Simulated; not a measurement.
# C2H5AlBF: one molecule under many settings

How do the results and run time of C2H5AlBF respond when the settings are drawn wide?

Method: the settings change from run to run; program: unnamed code, Gaussian basis.

## Step 1: The geometry

The structure was relaxed beforehand with PBE0-D4 in a triple-zeta def2 set.

10 atoms, charge 0, spin multiplicity 1.

Atoms are counted from 1 here; the program's logs count them from 0.

Bond lengths: B1–C2 1.545 Å, B1–H6 1.197 Å, B1–H7 1.202 Å, C2–C3 1.349 Å, C2–Al4 1.938 Å, C3–H8 1.092 Å, C3–H9 1.091 Å, Al4–F5 1.650 Å, Al4–H10 1.580 Å. Angles: C2–B1–H6 122.2°, C2–B1–H7 118.9°, H6–B1–H7 118.9°, B1–C2–C3 117.0°, B1–C2–Al4 127.0°, C3–C2–Al4 116.0°, C2–C3–H8 123.5°, C2–C3–H9 121.6°, H8–C3–H9 115.0°, C2–Al4–F5 120.3°, C2–Al4–H10 122.2°, F5–Al4–H10 117.5°.

## Step 2: PBEsol/x2c-TZVPPall

This run has atoms shaken by 0.08 Å, a point charge of -1.00 e beside it.

Contents of in.yaml:

```yaml
crystal:
  periodic: [false, false, false]
  atoms:
    - {symbol: B, position_ang: [-1.495281, -0.395940, -0.491887]}
    - {symbol: C, position_ang: [0.021027, -0.141116, 0.014389]}
    - {symbol: C, position_ang: [0.594385, -1.019380, 0.765019]}
    - {symbol: Al, position_ang: [0.973785, 1.506901, -0.276224]}
    - {symbol: F, position_ang: [0.142894, 2.709356, -1.249972]}
    - {symbol: H, position_ang: [-2.249791, 0.159738, -1.077697]}
    - {symbol: H, position_ang: [-1.874376, -1.677486, 0.029886]}
    - {symbol: H, position_ang: [1.560375, -0.900762, 1.164388]}
    - {symbol: H, position_ang: [0.369375, -2.038932, 1.062120]}
    - {symbol: H, position_ang: [2.322325, 1.853603, 0.093724]}
basis:
  gaussian: {orbitals: x2c-TZVPPall, point_charges: [{charge: -1.00, position_ang: [7.105, -0.860, -0.321]}]}
hamiltonian: {xc: {name: PBEsol}}
output: {forces: true}
```

The run is started by

```console
$ dft run in.yaml --threads 2 --pin off --events-out ev --progress --plain --max-ram 4352MiB
```

Log (excerpt; [...] marks lines left out):

```text
Functional definition: PBEsol
  name "PBEsol"
  cite "Perdew et al., Phys. Rev. Lett. 100, 136406 (2008) doi:10.1103/PhysRevLett.100.136406"
  cite "Perdew, Burke & Ernzerhof, Phys. Rev. Lett. 77, 3865 (1996) doi:10.1103/PhysRevLett.77.3865"
  parent pbesol
[...]
1248 factors; their error is unknown
[...]
mean field -12117.76017379 eV, -445.3194726739 hartree, gradient 8.7e-6 eV, S^2 0.000000; 0 other end points of the search recorded, 0 dependent functions left out
[...]
reference -12117.76022488 eV, -445.3194745516 hartree; 22, 22 occupied and 214, 214 virtual orbitals, 1248 factors
Total energy: -12117.76022488 eV, -445.3194745516 hartree
Relativity: scalar
Atom 0 at    -1.495281    -0.395940    -0.491887 Å, force     2.761638    -4.559886     3.381130 eV/Å
Atom 1 at     0.021027    -0.141116     0.014389 Å, force    -3.779529     2.530529    -2.579090 eV/Å
Atom 2 at     0.594385    -1.019380     0.765019 Å, force     1.553159    -2.655408     1.609663 eV/Å
Atom 3 at     0.973785     1.506901    -0.276224 Å, force    -2.775017     0.827871    -1.997085 eV/Å
Atom 4 at     0.142894     2.709356    -1.249972 Å, force     0.713882    -1.158907     1.012202 eV/Å
Atom 5 at    -2.249791     0.159738    -1.077697 Å, force    -1.625250     1.744909    -1.527544 eV/Å
Atom 6 at    -1.874376    -1.677486     0.029886 Å, force     0.381665     2.341059    -1.098124 eV/Å
Atom 7 at     1.560375    -0.900762     1.164388 Å, force     1.927791     0.878460     0.634214 eV/Å
Atom 8 at     0.369375    -2.038932     1.062120 Å, force    -1.412912    -0.549672    -0.254582 eV/Å
Atom 9 at     2.322325     1.853603     0.093724 Å, force     2.301054     0.606213     0.809302 eV/Å
Dipole moment:     0.519544    -0.326572     0.347631 e Å
```

Wall time 2.5 s (2 threads of INTEL XEON PLATINUM 8581C at 2.10GHz, shared host); peak memory 0.29 GiB.

Largest force 6.313 eV/Å, dipole 3.39 D.

## Step 3: revPBE/STO-3G

Set apart from the defaults: D3(BJ) with three-body dispersion.

Contents of in.yaml:

```yaml
crystal:
  periodic: [false, false, false]
  atoms:
    - {symbol: B, position_ang: [-1.479865, -0.591596, -0.379146]}
    - {symbol: C, position_ang: [-0.059936, -0.148106, 0.039454]}
    - {symbol: C, position_ang: [0.653743, -1.009686, 0.792629]}
    - {symbol: Al, position_ang: [0.815185, 1.524567, -0.399418]}
    - {symbol: F, position_ang: [0.035261, 2.657756, -1.310954]}
    - {symbol: H, position_ang: [-2.196176, 0.102501, -1.041097]}
    - {symbol: H, position_ang: [-1.878400, -1.669186, -0.027487]}
    - {symbol: H, position_ang: [1.665520, -0.803492, 1.147564]}
    - {symbol: H, position_ang: [0.248200, -1.977454, 1.092457]}
    - {symbol: H, position_ang: [2.279468, 1.863596, 0.088799]}
basis:
  gaussian: {orbitals: STO-3G}
hamiltonian: {xc: {name: revPBE}, dispersion: d3bjatm}
output: {forces: true}
```

Same command.

Log (excerpt; [...] marks lines left out):

```text
Functional definition: revPBE
  name "revPBE"
  cite "Zhang & Yang, Phys. Rev. Lett. 80, 890 (1998) doi:10.1103/PhysRevLett.80.890"
  cite "Perdew, Burke & Ernzerhof, Phys. Rev. Lett. 77, 3865 (1996) doi:10.1103/PhysRevLett.77.3865"
[...]
437 factors; integrals over basis functions are off by at most 6.4e-5 eV
[...]
mean field -11989.26071064 eV, -440.5972045032 hartree, gradient 3.9e-5 eV, S^2 0.000000; 0 other end points of the search recorded, 0 dependent functions left out
[...]
reference -11989.26073794 eV, -440.5972055065 hartree; 22, 22 occupied and 12, 12 virtual orbitals, 437 factors
Total energy: -11989.73083243 eV, -440.6144811603 hartree
Atom 0 at    -1.479865    -0.591596    -0.379146 Å, force    -0.335087    -0.282511    -0.008527 eV/Å
Atom 1 at    -0.059936    -0.148106     0.039454 Å, force    -0.370893     1.368715    -0.851599 eV/Å
Atom 2 at     0.653743    -1.009686     0.792629 Å, force     0.023945    -0.444390     0.230174 eV/Å
Atom 3 at     0.815185     1.524567    -0.399418 Å, force     0.896052     0.375540     0.217219 eV/Å
Atom 4 at     0.035261     2.657756    -1.310954 Å, force     0.033532    -0.199200     0.113096 eV/Å
Atom 5 at    -2.196176     0.102501    -1.041097 Å, force     0.206797    -0.205679     0.192874 eV/Å
Atom 6 at    -1.878400    -1.669186    -0.027487 Å, force     0.042072     0.422530    -0.190567 eV/Å
Atom 7 at     1.665520    -0.803492     1.147564 Å, force     0.777259     0.068980     0.317311 eV/Å
Atom 8 at     0.248200    -1.977454     1.092457 Å, force    -0.141798    -0.778150     0.326346 eV/Å
Atom 9 at     2.279468     1.863596     0.088799 Å, force    -1.131877    -0.325836    -0.346326 eV/Å
Dipole moment:     0.241920     0.058571     0.079775 e Å
```

Run time: 0.55 s. Hardware: 2 threads of INTEL XEON PLATINUM 8581C at 2.10GHz, shared host.

Largest force 1.654 eV/Å, dipole 1.26 D.

## Step 4: r2SCAN0/STO-3G

Set apart from the defaults: relativity set to scalar.

in.yaml, as its differences from that of step 3:

```diff
@@ -15,3 +15,2 @@
   gaussian: {orbitals: STO-3G}
-hamiltonian: {xc: {name: revPBE}, dispersion: d3bjatm}
-output: {forces: true}
+hamiltonian: {xc: {name: r2SCAN0}, pseudopotentials: {relativity: scalar}}
```

Launched as before.

Log (excerpt; [...] marks lines left out):

```text
Functional definition: r2SCAN0
  name "r2SCAN0"
  cite "Bursch, Neugebauer, Ehlert & Grimme, J. Chem. Phys. 156, 134105 (2022) doi:10.1063/5.0086040"
  cite "Furness, Kaplan, Ning, Perdew & Sun, J. Phys. Chem. Lett. 11, 8208 (2020) doi:10.1021/acs.jpclett.0c02405"
  cite "Furness, Kaplan, Ning, Perdew & Sun, J. Phys. Chem. Lett. 11, 9248 (2020) doi:10.1021/acs.jpclett.0c03077"
  parent r2scan
[...]
437 factors; integrals over basis functions are off by at most 6.4e-5 eV
[...]
mean field -12000.47235851 eV, -441.0092249631 hartree, gradient 1.2e-5 eV, S^2 0.000000; 0 other end points of the search recorded, 0 dependent functions left out
reference -12000.47236340 eV, -441.0092251426 hartree; 22, 22 occupied and 12, 12 virtual orbitals, 437 factors
Total energy: -12000.47236340 eV, -441.0092251426 hartree
Relativity: scalar
```

It took 0.7 s on 2 threads of INTEL XEON PLATINUM 8581C at 2.10GHz, shared host.

## Step 5: PBE0-DH/def2-TZVPP

Options: atoms shaken by 0.15 Å.

Contents of in.yaml:

```yaml
crystal:
  periodic: [false, false, false]
  atoms:
    - {symbol: B, position_ang: [-1.531125, -0.409840, -0.403572]}
    - {symbol: C, position_ang: [-0.259987, -0.075971, -0.016408]}
    - {symbol: C, position_ang: [0.551192, -1.019522, 0.900532]}
    - {symbol: Al, position_ang: [0.734837, 1.369952, -0.662167]}
    - {symbol: F, position_ang: [0.209565, 2.511565, -1.277504]}
    - {symbol: H, position_ang: [-2.301569, 0.046288, -1.037740]}
    - {symbol: H, position_ang: [-1.906997, -1.728440, -0.060919]}
    - {symbol: H, position_ang: [1.755420, -1.042637, 1.223032]}
    - {symbol: H, position_ang: [0.217741, -1.695538, 0.893983]}
    - {symbol: H, position_ang: [2.097425, 1.700119, 0.460389]}
basis:
  gaussian: {orbitals: def2-TZVPP}
hamiltonian: {xc: {name: PBE0-DH}}
output: {forces: true}
```

Launched as before.

Log (excerpt; [...] marks lines left out):

```text
Functional definition: PBE0-DH
  name "PBE0-DH"
  cite "Brémond & Adamo, J. Chem. Phys. 135, 024106 (2011) doi:10.1063/1.3604569"
  cite "Perdew, Burke & Ernzerhof, Phys. Rev. Lett. 77, 3865 (1996) doi:10.1103/PhysRevLett.77.3865"
[...]
1410 factors; integrals over basis functions are off by at most 9.7e-4 eV
[...]
mean field -12127.03740483 eV, -445.6604046262 hartree, gradient 3.1e-6 eV, S^2 0.000000; 0 other end points of the search recorded, 0 dependent functions left out; unrestricted orbitals would lower it
9 core orbitals not correlated: weight in the atoms' cores, before any rotation towards them, 0.999 or more for the frozen orbitals, at most 0.001 for the correlated occupied ones
reference -12127.03742945 eV, -445.6604055310 hartree; 13, 13 occupied and 214, 214 virtual orbitals, 1410 factors
second order -25.07970299 eV of doubles, -0.00000000 eV of singles
[...]
Atom 0 at    -1.531125    -0.409840    -0.403572 Å, force    -4.513175    -7.039164     0.843983 eV/Å
Atom 1 at    -0.259987    -0.075971    -0.016408 Å, force     9.018394    -1.337162     4.824889 eV/Å
Atom 2 at     0.551192    -1.019522     0.900532 Å, force    14.681328    31.869454    -4.340688 eV/Å
Atom 3 at     0.734837     1.369952    -0.662167 Å, force     7.299408    -9.877139     9.089986 eV/Å
Atom 4 at     0.209565     2.511565    -1.277504 Å, force    -5.474340    11.748936    -7.144229 eV/Å
Atom 5 at    -2.301569     0.046288    -1.037740 Å, force    -1.700695     1.760530    -1.598165 eV/Å
Atom 6 at    -1.906997    -1.728440    -0.060919 Å, force     0.425112     2.402257    -0.464267 eV/Å
Atom 7 at     1.755420    -1.042637     1.223032 Å, force    -3.745696     0.928567    -0.860334 eV/Å
Atom 8 at     0.217741    -1.695538     0.893983 Å, force   -15.053830   -30.036122     1.189973 eV/Å
Atom 9 at     2.097425     1.700119     0.460389 Å, force    -0.936506    -0.420157    -1.541147 eV/Å
Dipole moment:     0.340599    -0.294593    -0.125796 e Å
```

It took 12 s on 2 threads of INTEL XEON PLATINUM 8581C at 2.10GHz, shared host; peak memory 0.76 GiB.

Largest force 35.356 eV/Å, dipole 2.25 D.

## Step 6: B97M-V/def2-SVP

Set apart from the defaults: high accuracy.

Contents of in.yaml:

```yaml
crystal:
  periodic: [false, false, false]
  atoms:
    - {symbol: B, position_ang: [-1.479865, -0.591596, -0.379146]}
    - {symbol: C, position_ang: [-0.059936, -0.148106, 0.039454]}
    - {symbol: C, position_ang: [0.653743, -1.009686, 0.792629]}
    - {symbol: Al, position_ang: [0.815185, 1.524567, -0.399418]}
    - {symbol: F, position_ang: [0.035261, 2.657756, -1.310954]}
    - {symbol: H, position_ang: [-2.196176, 0.102501, -1.041097]}
    - {symbol: H, position_ang: [-1.878400, -1.669186, -0.027487]}
    - {symbol: H, position_ang: [1.665520, -0.803492, 1.147564]}
    - {symbol: H, position_ang: [0.248200, -1.977454, 1.092457]}
    - {symbol: H, position_ang: [2.279468, 1.863596, 0.088799]}
basis:
  gaussian: {orbitals: def2-SVP}
hamiltonian: {xc: {name: B97M-V}}
accuracy: high
output: {forces: true}
```

Launched as before.

Log (excerpt; [...] marks lines left out):

```text
Functional definition: B97M-V
  name "B97M-V"
  cite "Mardirossian & Head-Gordon, J. Chem. Phys. 142, 074111 (2015) doi:10.1063/1.4907719"
  cite "Becke, J. Chem. Phys. 107, 8554 (1997) doi:10.1063/1.475007"
  cite "Vydrov & Van Voorhis, J. Chem. Phys. 133, 244103 (2010) doi:10.1063/1.3521275"
  # Of w^i u^j: cxij and so on, Table III.
[...]
  gx(w, u) = cx00 + cx01*u + cx02*u^2 + (cx10 + cx11*u)*w
  gss(w, u) = css00 + css02*u^2 + css10*w + (css32*w^3 + css42*w^4)*u^2
  gos(w, u) = cos00 + cos01*u + cos03*u^3 + cos10*w + cos32*w^3*u^2
[...]
      + integral(e_c_pw_mod_opposite_spin*gos(b97_w_opposite, b97_u_opposite)) + vv10(b, c)
2280 factors; integrals over basis functions are off by at most 1.3e-8 eV
[...]
mean field -12137.35500794 eV, -446.0395695471 hartree, gradient 6.3e-9 eV, S^2 0.000000; 0 other end points of the search recorded, 0 dependent functions left out
[...]
Atom 0 at    -1.479865    -0.591596    -0.379146 Å, force     0.158142     0.106896     0.019987 eV/Å
Atom 1 at    -0.059936    -0.148106     0.039454 Å, force    -0.125782     0.247737    -0.181926 eV/Å
Atom 2 at     0.653743    -1.009686     0.792629 Å, force     0.100197    -0.123073     0.104510 eV/Å
Atom 3 at     0.815185     1.524567    -0.399418 Å, force     0.168978    -0.212338     0.183572 eV/Å
Atom 4 at     0.035261     2.657756    -1.310954 Å, force    -0.161390     0.259861    -0.202261 eV/Å
Atom 5 at    -2.196176     0.102501    -1.041097 Å, force    -0.149014     0.112968    -0.122992 eV/Å
Atom 6 at    -1.878400    -1.669186    -0.027487 Å, force    -0.091056    -0.205224     0.059608 eV/Å
Atom 7 at     1.665520    -0.803492     1.147564 Å, force     0.179304     0.009254     0.076955 eV/Å
Atom 8 at     0.248200    -1.977454     1.092457 Å, force    -0.039483    -0.177497     0.071751 eV/Å
Atom 9 at     2.279468     1.863596     0.088799 Å, force    -0.039896    -0.018584    -0.009203 eV/Å
Dipole moment:     0.253165    -0.336432     0.280840 e Å
```

It took 21 s on 2 threads of INTEL XEON PLATINUM 8581C at 2.10GHz, shared host; peak memory 0.58 GiB.

Largest force 0.367 eV/Å, dipole 2.43 D.

[end of part 1 of 2]

Hardware for the timed runs behind this: 2 threads of Intel Xeon Platinum 8581C. The machines were shared, and the program was a development build.
